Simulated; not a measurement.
**C₈H₄Si: single points with varied inputs**

How do the results and run time of C₈H₄Si respond when the settings are drawn wide?

Program: an electronic-structure code, Gaussian basis. Level of theory: the settings change from run to run. These are calculated values, not measurements.

### Step 1. The molecule

The structure was relaxed beforehand with PBE0-D4 in a triple-zeta def2 set.

SMILES `C#C[Si](C#C)(C#C)C#C`, 13 atoms, charge 0, spin multiplicity 1.

Atoms are counted from 1 here; the program's logs count them from 0.

Bond lengths: C1–C2 1.205 Å, C1–H10 1.066 Å, C2–Si3 1.816 Å, Si3–C4 1.816 Å, Si3–C6 1.816 Å, Si3–C8 1.816 Å, C4–C5 1.205 Å, C5–H11 1.066 Å, C6–C7 1.205 Å, C7–H12 1.066 Å, C8–C9 1.205 Å, C9–H13 1.066 Å. Angles: C2–C1–H10 180.0°, C1–C2–Si3 180.0°, C2–Si3–C4 109.5°, C2–Si3–C6 109.5°, C2–Si3–C8 109.5°, C4–Si3–C6 109.5°, C4–Si3–C8 109.4°, C6–Si3–C8 109.5°, Si3–C4–C5 179.8°, C4–C5–H11 180.0°, Si3–C6–C7 180.0°, C6–C7–H12 180.0°, Si3–C8–C9 179.8°, C8–C9–H13 180.0°.

### Step 2. CAM-B3LYP/cc-pVTZ

This run has multiplicity 3, D3(BJ) dispersion, high accuracy, the search for lower states set to light.

Input file in.yaml:

```yaml
crystal:
  periodic: [false, false, false]
  atoms:
    - {symbol: C, position_ang: [2.581835, -1.536046, 0.359050]}
    - {symbol: C, position_ang: [1.553255, -0.924890, 0.215745]}
    - {symbol: Si, position_ang: [0.003348, -0.002856, 0.000930]}
    - {symbol: C, position_ang: [-0.700933, -0.373313, -1.631625]}
    - {symbol: C, position_ang: [-1.172289, -0.619106, -2.713029]}
    - {symbol: C, position_ang: [0.336258, 1.778100, 0.126865]}
    - {symbol: C, position_ang: [0.556546, 2.959819, 0.210754]}
    - {symbol: C, position_ang: [-1.176033, -0.491234, 1.292840]}
    - {symbol: C, position_ang: [-1.960877, -0.815212, 2.147874]}
    - {symbol: H, position_ang: [3.491803, -2.076740, 0.485841]}
    - {symbol: H, position_ang: [-1.588976, -0.836602, -3.669864]}
    - {symbol: H, position_ang: [0.751520, 4.005258, 0.284971]}
    - {symbol: H, position_ang: [-2.655059, -1.101878, 2.904444]}
basis:
  gaussian: {orbitals: cc-pVTZ}
magnetization: {spin_polarized: true, initial_magnetization: 2}
hamiltonian: {xc: {name: CAM-B3LYP}, dispersion: d3bj}
accuracy: high
scf: {lower_state_search: light}
```

On the command line:

```
$ dft run in.yaml --threads 2 --pin off --events-out ev --progress --plain --max-ram 22528MiB --backend cuda --devices 0, --max-vram 18GiB
```

The program printed:

```text
Functional definition: CAM-B3LYP
  name "CAM-B3LYP"
  cite "Yanai, Tew & Handy, Chem. Phys. Lett. 393, 51 (2004) doi:10.1016/j.cplett.2004.06.011"
  cite "Iikura, Tsuneda, Yanai & Hirao, J. Chem. Phys. 115, 3540 (2001) doi:10.1063/1.1383587"
  cite "Becke, Phys. Rev. A 38, 3098 (1988) doi:10.1103/PhysRevA.38.3098"
  cite "Lee, Yang & Parr, Phys. Rev. B 37, 785 (1988) doi:10.1103/PhysRevB.37.785"
  cite "Vosko, Wilk & Nusair, Can. J. Phys. 58, 1200 (1980) doi:10.1139/p80-159"
  parameter alpha = 0.19
  parameter beta = 0.46
  parameter omega = 0.33/bohr
  parameter ac = 0.81
  # Exact exchange under (alpha + beta erf(omega r))/r, Becke's under what is left of 1/r.
  exchange = (1 - alpha - beta)*b88_x + beta*b88_x_sr(omega) + alpha*exact_x + beta*exact_x_lr(omega)
  correlation = (1 - ac)*vwn5_c + ac*lyp_c
5312 factors; integrals over basis functions are off by at most 5.3e-8 eV
822 factors; integrals over basis functions are off by at most 1.8e-9 eV
mean field evaluation 1: about -16213.8423 eV, gradient 4.7e1 eV
mean field evaluation 2: about -16218.3516 eV, gradient 3.4e1 eV
mean field evaluation 4: about -16223.6912 eV, gradient 2.5e0 eV
mean field evaluation 8: about -16224.0670 eV, gradient 8.1e-1 eV
mean field evaluation 16: about -16225.3615 eV, gradient 9.1e-2 eV
mean field evaluation 32: about -16225.3658 eV, gradient 2.8e-2 eV
mean field evaluation 64: about -16225.3658 eV, gradient 3.7e-4 eV
mean field -16225.36584601 eV, -596.2711968927 hartree, gradient 4.2e-8 eV, S^2 2.006195; 4 other end points of the search recorded, 0 dependent functions left out
reference -16225.36587444 eV, -596.2711979378 hartree; 34, 32 occupied and 296, 298 virtual orbitals, 5312 factors
Total energy: -16225.69943894 eV, -596.2834562069 hartree
```

Run time: 45 s. Hardware: 1 × H100 (card shared with other runs) with 2 threads of AMD EPYC 7R13, shared host; peak host memory 1.5 GiB.

⟨S²⟩ 2.006.

### Step 3. PBE0-DH/pcseg-2

This run has charge -1, multiplicity 2.

Changes to in.yaml since step 2:

```diff
@@ -17,6 +17,6 @@
 basis:
-  gaussian: {orbitals: cc-pVTZ}
-magnetization: {spin_polarized: true, initial_magnetization: 2}
-hamiltonian: {xc: {name: CAM-B3LYP}, dispersion: d3bj}
-accuracy: high
-scf: {lower_state_search: light}
+  gaussian: {orbitals: pcseg-2}
+total_charge: -1
+magnetization: {spin_polarized: true, initial_magnetization: 1}
+hamiltonian: {xc: {name: PBE0-DH}}
+output: {forces: true}
```

Same command.

The program printed (excerpt; [...] marks lines left out):

```text
Functional definition: PBE0-DH
  name "PBE0-DH"
  cite "Brémond & Adamo, J. Chem. Phys. 135, 024106 (2011) doi:10.1063/1.3604569"
  cite "Perdew, Burke & Ernzerhof, Phys. Rev. Lett. 77, 3865 (1996) doi:10.1103/PhysRevLett.77.3865"
[...]
1994 factors; integrals over basis functions are off by at most 1.2e-3 eV
[...]
mean field -16214.20144742 eV, -595.8609128124 hartree, gradient 5.5e-6 eV, S^2 0.766707; 6 other end points of the search recorded, 0 dependent functions left out
13 core orbitals not correlated: weight in the atoms' cores, before any rotation towards them, 1.000 or more for the frozen orbitals, at most 0.000 for the correlated occupied ones
reference -16214.20148046 eV, -595.8609140263 hartree; 21, 20 occupied and 296, 297 virtual orbitals, 1994 factors
second order -44.73580782 eV of doubles, -0.00000000 eV of singles
[...]
Atom 3 at    -0.700933    -0.373313    -1.631625 Å, force     1.013521     0.156497     1.442309 eV/Å
Atom 4 at    -1.172289    -0.619106    -2.713029 Å, force    -0.680565    -0.422707    -1.658565 eV/Å
Atom 5 at     0.336258     1.778100     0.126865 Å, force    -0.171315    -1.971662    -0.087550 eV/Å
Atom 6 at     0.556546     2.959819     0.210754 Å, force     0.437874     1.902609     0.143396 eV/Å
Atom 7 at    -1.176033    -0.491234     1.292840 Å, force     1.434578     0.319369    -1.086498 eV/Å
Atom 8 at    -1.960877    -0.815212     2.147874 Å, force    -1.182602    -0.558379     1.342268 eV/Å
Atom 9 at     3.491803    -2.076740     0.485841 Å, force    -0.154896     0.114499    -0.015797 eV/Å
Atom 10 at    -1.588976    -0.836602    -3.669864 Å, force     0.015138     0.114587     0.250670 eV/Å
Atom 11 at     0.751520     4.005258     0.284971 Å, force    -0.126980    -0.238573    -0.031356 eV/Å
Atom 12 at    -2.655059    -1.101878     2.904444 Å, force     0.096427     0.129595    -0.222611 eV/Å
Dipole moment:     0.384570    -0.263532     0.043644 e Å
```

Run time: 30 s. Hardware: 1 × H100 (card shared with other runs) with 2 threads of AMD EPYC 7R13, shared host; peak host memory 2 GiB.

Largest force 2.412 eV/Å, ⟨S²⟩ 0.767.

### Step 4. B3LYP5/aug-cc-pVDZ

This run has atoms shaken by 0.08 Å.

Input file in.yaml:

```yaml
crystal:
  periodic: [false, false, false]
  atoms:
    - {symbol: C, position_ang: [2.564081, -1.682624, 0.415065]}
    - {symbol: C, position_ang: [1.471870, -0.993534, 0.383959]}
    - {symbol: Si, position_ang: [0.000291, 0.033269, -0.052910]}
    - {symbol: C, position_ang: [-0.688194, -0.423158, -1.659888]}
    - {symbol: C, position_ang: [-1.102899, -0.654843, -2.691449]}
    - {symbol: C, position_ang: [0.384783, 2.011476, 0.100733]}
    - {symbol: C, position_ang: [0.354285, 3.119069, 0.113017]}
    - {symbol: C, position_ang: [-1.164836, -0.556991, 1.264827]}
    - {symbol: C, position_ang: [-1.926662, -0.883610, 2.102269]}
    - {symbol: H, position_ang: [3.364625, -2.151330, 0.532766]}
    - {symbol: H, position_ang: [-1.626691, -0.849443, -3.761436]}
    - {symbol: H, position_ang: [0.749973, 3.987189, 0.241460]}
    - {symbol: H, position_ang: [-2.713648, -1.070173, 2.849840]}
basis:
  gaussian: {orbitals: aug-cc-pVDZ}
hamiltonian: {xc: {name: B3LYP5}}
```

On the command line:

```
$ dft run in.yaml --threads 2 --pin off --events-out ev --progress --plain --max-ram 22528MiB --backend cpu
```

The program printed (excerpt; [...] marks lines left out):

```text
Functional definition: B3LYP5
  name "B3LYP5"
  cite "Stephens, Devlin, Chabalowski & Frisch, J. Phys. Chem. 98, 11623 (1994) doi:10.1021/j100096a001"
  cite "Becke, Phys. Rev. A 38, 3098 (1988) doi:10.1103/PhysRevA.38.3098"
  cite "Lee, Yang & Parr, Phys. Rev. B 37, 785 (1988) doi:10.1103/PhysRevB.37.785"
  cite "Vosko, Wilk & Nusair, Can. J. Phys. 58, 1200 (1980) doi:10.1139/p80-159"
[...]
2383 factors; their error is unknown
[...]
mean field -16223.14511755 eV, -596.1895866273 hartree, gradient 4.2e-5 eV, S^2 0.000000; 0 other end points of the search recorded, 0 dependent functions left out
reference -16223.14554149 eV, -596.1896022068 hartree; 33, 33 occupied and 214, 214 virtual orbitals, 2383 factors
Total energy: -16223.14554149 eV, -596.1896022068 hartree
```

Run time: 14 s. Hardware: 2 threads of AMD EPYC 7R13, shared host; peak memory 0.77 GiB.

### Step 5. revPBE/pcseg-2

This run has unrestricted orbitals, atoms shaken by 0.03 Å, a point charge of -1.00 e beside it.

Input file in.yaml:

```yaml
crystal:
  periodic: [false, false, false]
  atoms:
    - {symbol: C, position_ang: [2.626375, -1.545700, 0.321773]}
    - {symbol: C, position_ang: [1.571687, -0.904575, 0.213499]}
    - {symbol: Si, position_ang: [0.002833, -0.034069, -0.004469]}
    - {symbol: C, position_ang: [-0.707692, -0.411124, -1.660652]}
    - {symbol: C, position_ang: [-1.155862, -0.554065, -2.674459]}
    - {symbol: C, position_ang: [0.281486, 1.843510, 0.137475]}
    - {symbol: C, position_ang: [0.596024, 3.006336, 0.286992]}
    - {symbol: C, position_ang: [-1.159726, -0.485426, 1.296559]}
    - {symbol: C, position_ang: [-1.986249, -0.759456, 2.125316]}
    - {symbol: H, position_ang: [3.469342, -2.075920, 0.455219]}
    - {symbol: H, position_ang: [-1.579017, -0.877585, -3.739435]}
    - {symbol: H, position_ang: [0.760665, 3.990998, 0.235781]}
    - {symbol: H, position_ang: [-2.714587, -1.077366, 2.884785]}
basis:
  gaussian: {orbitals: pcseg-2, point_charges: [{charge: -1.00, position_ang: [8.040, -0.160, 0.238]}]}
magnetization: {spin_polarized: true, initial_magnetization: 0}
hamiltonian: {xc: {name: revPBE}}
output: {forces: true}
```

On the command line:

```
$ dft run in.yaml --threads 2 --pin off --events-out ev --progress --plain --max-ram 22528MiB --backend cuda --devices 0, --max-vram 18GiB
```

The program printed:

```text
Functional definition: revPBE
  name "revPBE"
  cite "Zhang & Yang, Phys. Rev. Lett. 80, 890 (1998) doi:10.1103/PhysRevLett.80.890"
  cite "Perdew, Burke & Ernzerhof, Phys. Rev. Lett. 77, 3865 (1996) doi:10.1103/PhysRevLett.77.3865"
  parameter kappa = 1.245
  parameter beta = 0.06672455060314922
  exchange = pbe_x(kappa = kappa, mu = beta*pi^2/3)
  correlation = pbe_c(beta = beta)
1746 factors; their error is unknown
mean field evaluation 1: about -16205.9678 eV, gradient 7.1e1 eV
mean field evaluation 2: about -16179.4605 eV, gradient 9.6e1 eV
mean field evaluation 4: about -16227.3874 eV, gradient 2.6e1 eV
mean field evaluation 8: about -16230.6463 eV, gradient 1.7e-1 eV
mean field evaluation 16: about -16230.5267 eV, gradient 4.7e-3 eV
mean field -16230.52669102 eV, -596.4608544487 hartree, gradient 3.7e-5 eV, S^2 0.000000; 0 other end points of the search recorded, 0 dependent functions left out
the calculation of the forces begins
reference -16230.52676872 eV, -596.4608573044 hartree; 33, 33 occupied and 297, 297 virtual orbitals, 1746 factors
Total energy: -16230.52676872 eV, -596.4608573044 hartree
Atom 0 at     2.626375    -1.545700     0.321773 Å, force    -4.303825     2.590419    -0.458502 eV/Å
Atom 1 at     1.571687    -0.904575     0.213499 Å, force     1.753034    -1.148992     0.116994 eV/Å
Atom 2 at     0.002833    -0.034069    -0.004469 Å, force     0.513726     1.479098    -0.401975 eV/Å
Atom 3 at    -0.707692    -0.411124    -1.660652 Å, force     5.201820     2.044482    12.091967 eV/Å
Atom 4 at    -1.155862    -0.554065    -2.674459 Å, force    -6.348875    -3.067013   -14.906278 eV/Å
Atom 5 at     0.281486     1.843510     0.137475 Å, force    -0.117842    -1.708056    -0.053890 eV/Å
Atom 6 at     0.596024     3.006336     0.286992 Å, force    -0.717297    -2.731478    -0.223806 eV/Å
Atom 7 at    -1.159726    -0.485426     1.296559 Å, force     0.576586     0.197309    -0.766724 eV/Å
Atom 8 at    -1.986249    -0.759456     2.125316 Å, force    -1.782178    -0.840455     1.886338 eV/Å
Atom 9 at     3.469342    -2.075920     0.455219 Å, force     2.786425    -1.567251     0.350380 eV/Å
Atom 10 at    -1.579017    -0.877585    -3.739435 Å, force     1.122912     1.095200     2.921828 eV/Å
Atom 11 at     0.760665     3.990998     0.235781 Å, force     0.709133     3.328229     0.094223 eV/Å
Atom 12 at    -2.714587    -1.077366     2.884785 Å, force     0.636719     0.365470    -0.655038 eV/Å
Dipole moment:     0.242399    -0.188349    -0.026340 e Å
```

Wall time 4 s (1 × H100 (card shared with other runs) with 2 threads of AMD EPYC 7R13, shared host); peak host memory 0.93 GiB.

Largest force 16.490 eV/Å, dipole 1.48 D, ⟨S²⟩ 0.000.

### Step 6. RPBE/aug-pcseg-2

This run has atoms shaken by 0.08 Å.

Input file in.yaml:

```yaml
crystal:
  periodic: [false, false, false]
  atoms:
    - {symbol: C, position_ang: [2.560077, -1.480606, 0.148686]}
    - {symbol: C, position_ang: [1.606783, -1.005251, 0.304932]}
    - {symbol: Si, position_ang: [0.032179, 0.049824, -0.000010]}
    - {symbol: C, position_ang: [-0.699503, -0.272035, -1.648911]}
    - {symbol: C, position_ang: [-1.362206, -0.654465, -2.736148]}
    - {symbol: C, position_ang: [0.371456, 1.777989, 0.181208]}
    - {symbol: C, position_ang: [0.646397, 2.916462, 0.295610]}
    - {symbol: C, position_ang: [-1.174348, -0.611285, 1.243941]}
    - {symbol: C, position_ang: [-1.996402, -0.751518, 2.117102]}
    - {symbol: H, position_ang: [3.426521, -1.966050, 0.398786]}
    - {symbol: H, position_ang: [-1.605615, -0.832236, -3.753283]}
    - {symbol: H, position_ang: [0.759220, 3.937123, 0.348482]}
    - {symbol: H, position_ang: [-2.562723, -1.162603, 2.996150]}
basis:
  gaussian: {orbitals: aug-pcseg-2}
hamiltonian: {xc: {name: RPBE}}
```

Launched as before.

The program printed:

```text
Functional definition: RPBE
  name "RPBE"
  cite "Hammer, Hansen & Nørskov, Phys. Rev. B 59, 7413 (1999) doi:10.1103/PhysRevB.59.7413"
  cite "Perdew, Burke & Ernzerhof, Phys. Rev. Lett. 77, 3865 (1996) doi:10.1103/PhysRevLett.77.3865"
  parameter kappa = 0.804
  parameter beta = 0.06672455060314922
  exchange = rpbe_x(kappa = kappa, mu = beta*pi^2/3)
  correlation = pbe_c(beta = beta)
2182 factors; their error is unknown
mean field evaluation 1: about -16207.0740 eV, gradient 1.0e2 eV
mean field evaluation 2: about -16169.0098 eV, gradient 1.5e2 eV
mean field evaluation 4: about -16227.6876 eV, gradient 4.8e1 eV
mean field evaluation 8: about -16233.2417 eV, gradient 5.8e-1 eV
mean field evaluation 16: about -16233.1305 eV, gradient 6.7e-3 eV
mean field -16233.13049942 eV, -596.5565426425 hartree, gradient 5.4e-5 eV, S^2 0.000000; 0 other end points of the search recorded, 0 dependent functions left out
reference -16233.13059187 eV, -596.5565460402 hartree; 33, 33 occupied and 477, 477 virtual orbitals, 2182 factors
Total energy: -16233.13059187 eV, -596.5565460402 hartree
```

It took 4.2 s on 1 × H100 (card shared with other runs) with 2 threads of AMD EPYC 7R13, shared host; peak host memory 1.1 GiB.

### Step 7. B3LYP/aug-cc-pVTZ

Options: charge +1, multiplicity 2, restricted open-shell orbitals.

Input file in.yaml:

```yaml
crystal:
  periodic: [false, false, false]
  atoms:
    - {symbol: C, position_ang: [2.581835, -1.536046, 0.359050]}
    - {symbol: C, position_ang: [1.553255, -0.924890, 0.215745]}
    - {symbol: Si, position_ang: [0.003348, -0.002856, 0.000930]}
    - {symbol: C, position_ang: [-0.700933, -0.373313, -1.631625]}
    - {symbol: C, position_ang: [-1.172289, -0.619106, -2.713029]}
    - {symbol: C, position_ang: [0.336258, 1.778100, 0.126865]}
    - {symbol: C, position_ang: [0.556546, 2.959819, 0.210754]}
    - {symbol: C, position_ang: [-1.176033, -0.491234, 1.292840]}
    - {symbol: C, position_ang: [-1.960877, -0.815212, 2.147874]}
    - {symbol: H, position_ang: [3.491803, -2.076740, 0.485841]}
    - {symbol: H, position_ang: [-1.588976, -0.836602, -3.669864]}
    - {symbol: H, position_ang: [0.751520, 4.005258, 0.284971]}
    - {symbol: H, position_ang: [-2.655059, -1.101878, 2.904444]}
basis:
  gaussian: {orbitals: aug-cc-pVTZ}
total_charge: 1
magnetization: {spin_polarized: false, initial_magnetization: 1}
hamiltonian: {xc: {name: B3LYP}}
output: {forces: true}
```

Launched as before.

The program printed (excerpt; [...] marks lines left out):

```text
Functional definition: B3LYP
  name "B3LYP"
  cite "Stephens, Devlin, Chabalowski & Frisch, J. Phys. Chem. 98, 11623 (1994) doi:10.1021/j100096a001"
  cite "Becke, Phys. Rev. A 38, 3098 (1988) doi:10.1103/PhysRevA.38.3098"
  cite "Lee, Yang & Parr, Phys. Rev. B 37, 785 (1988) doi:10.1103/PhysRevB.37.785"
  cite "Vosko, Wilk & Nusair, Can. J. Phys. 58, 1200 (1980) doi:10.1139/p80-159"
[...]
2178 factors; their error is unknown
[...]
mean field -16226.36191862 eV, -596.3078018862 hartree, gradient 2.1e-6 eV, S^2 0.750000; 22 other end points of the search recorded, 0 dependent functions left out
[...]
reference -16226.36232009 eV, -596.3078166398 hartree; 33, 32 occupied and 477, 478 virtual orbitals, 2178 factors
Total energy: -16226.36232009 eV, -596.3078166398 hartree
Atom 0 at     2.581835    -1.536046     0.359050 Å, force     0.825199    -0.484779     0.125832 eV/Å
[...]
Atom 3 at    -0.700933    -0.373313    -1.631625 Å, force     0.315036     0.216276     0.831738 eV/Å
Atom 4 at    -1.172289    -0.619106    -2.713029 Å, force    -0.385201    -0.189396    -0.865745 eV/Å
Atom 5 at     0.336258     1.778100     0.126865 Å, force    -0.137219    -0.898567    -0.101593 eV/Å
Atom 6 at     0.556546     2.959819     0.210754 Å, force     0.184800     0.946021     0.057584 eV/Å
Atom 7 at    -1.176033    -0.491234     1.292840 Å, force     0.594073     0.199403    -0.666997 eV/Å
Atom 8 at    -1.960877    -0.815212     2.147874 Å, force    -0.627435    -0.271715     0.682791 eV/Å
Atom 9 at     3.491803    -2.076740     0.485841 Å, force     0.039327    -0.023639     0.005134 eV/Å
Atom 10 at    -1.588976    -0.836602    -3.669864 Å, force    -0.017420    -0.009599    -0.041771 eV/Å
Atom 11 at     0.751520     4.005258     0.284971 Å, force     0.008350     0.045340     0.003177 eV/Å
Atom 12 at    -2.655059    -1.101878     2.904444 Å, force    -0.029896    -0.012213     0.033149 eV/Å
Dipole moment:    -0.002182     0.000151     0.000176 e Å
```

Wall time 42 s (1 × H100 (card shared with other runs) with 2 threads of AMD EPYC 7R13, shared host); peak host memory 1.3 GiB.

Largest force 0.966 eV/Å.

### Step 8. wB97M-V/def2-TZVP

This run has charge +1, multiplicity 2, restricted open-shell orbitals.

Changes to in.yaml since step 7:

```diff
@@ -17,6 +17,6 @@
 basis:
-  gaussian: {orbitals: aug-cc-pVTZ}
+  gaussian: {orbitals: def2-TZVP}
 total_charge: 1
 magnetization: {spin_polarized: false, initial_magnetization: 1}
-hamiltonian: {xc: {name: B3LYP}}
+hamiltonian: {xc: {name: wB97M-V}}
 output: {forces: true}
```

The command is unchanged.

The program printed (excerpt; [...] marks lines left out):

```text
Functional definition: wB97M-V
  name "wB97M-V"
  cite "Mardirossian & Head-Gordon, J. Chem. Phys. 144, 214110 (2016) doi:10.1063/1.4952647"
  cite "Becke, J. Chem. Phys. 107, 8554 (1997) doi:10.1063/1.475007"
  cite "Vydrov & Van Voorhis, J. Chem. Phys. 133, 244103 (2010) doi:10.1063/1.3521275"
  # Of w^i u^j: cxij and so on, Table III.
[...]
  gx(w, u) = 1 - cx + cx01*u + cx10*w
  gss(w, u) = css00 + css04*u^4 + css10*w + css20*w^2 + css43*w^4*u^3
  gos(w, u) = cos00 + cos10*w + (cos20 + cos21*u)*w^2 + (cos60 + cos61*u)*w^6
[...]
      + integral(e_c_pw_mod_opposite_spin*gos(b97_w_opposite, b97_u_opposite)) + vv10(b, c)
1868 factors; their error is unknown
444 factors; integrals over basis functions are off by at most 8.5e-6 eV
[...]
Atom 3 at    -0.700933    -0.373313    -1.631625 Å, force     0.396449     0.232564     1.535155 eV/Å
Atom 4 at    -1.172289    -0.619106    -2.713029 Å, force    -0.616525    -0.318673    -1.307595 eV/Å
Atom 5 at     0.336258     1.778100     0.126865 Å, force    -0.309152    -0.624503    -0.074859 eV/Å
Atom 6 at     0.556546     2.959819     0.210754 Å, force     0.019873     0.193717     0.010996 eV/Å
Atom 7 at    -1.176033    -0.491234     1.292840 Å, force     0.859352     0.347632    -1.308706 eV/Å
Atom 8 at    -1.960877    -0.815212     2.147874 Å, force    -0.995029    -0.413176     1.018489 eV/Å
Atom 9 at     3.491803    -2.076740     0.485841 Å, force     0.067533    -0.024132     0.009806 eV/Å
Atom 10 at    -1.588976    -0.836602    -3.669864 Å, force    -0.042388    -0.023973    -0.144368 eV/Å
Atom 11 at     0.751520     4.005258     0.284971 Å, force     0.027103     0.068267     0.007070 eV/Å
Atom 12 at    -2.655059    -1.101878     2.904444 Å, force    -0.085542    -0.034707     0.121421 eV/Å
Dipole moment:    -0.481217    -0.210561    -0.085527 e Å
```

Wall time 2.7 min (1 × H100 (card shared with other runs) with 2 threads of AMD EPYC 7R13, shared host); peak host memory 1.2 GiB.

Largest force 1.604 eV/Å.

[end of part 1 of 2]
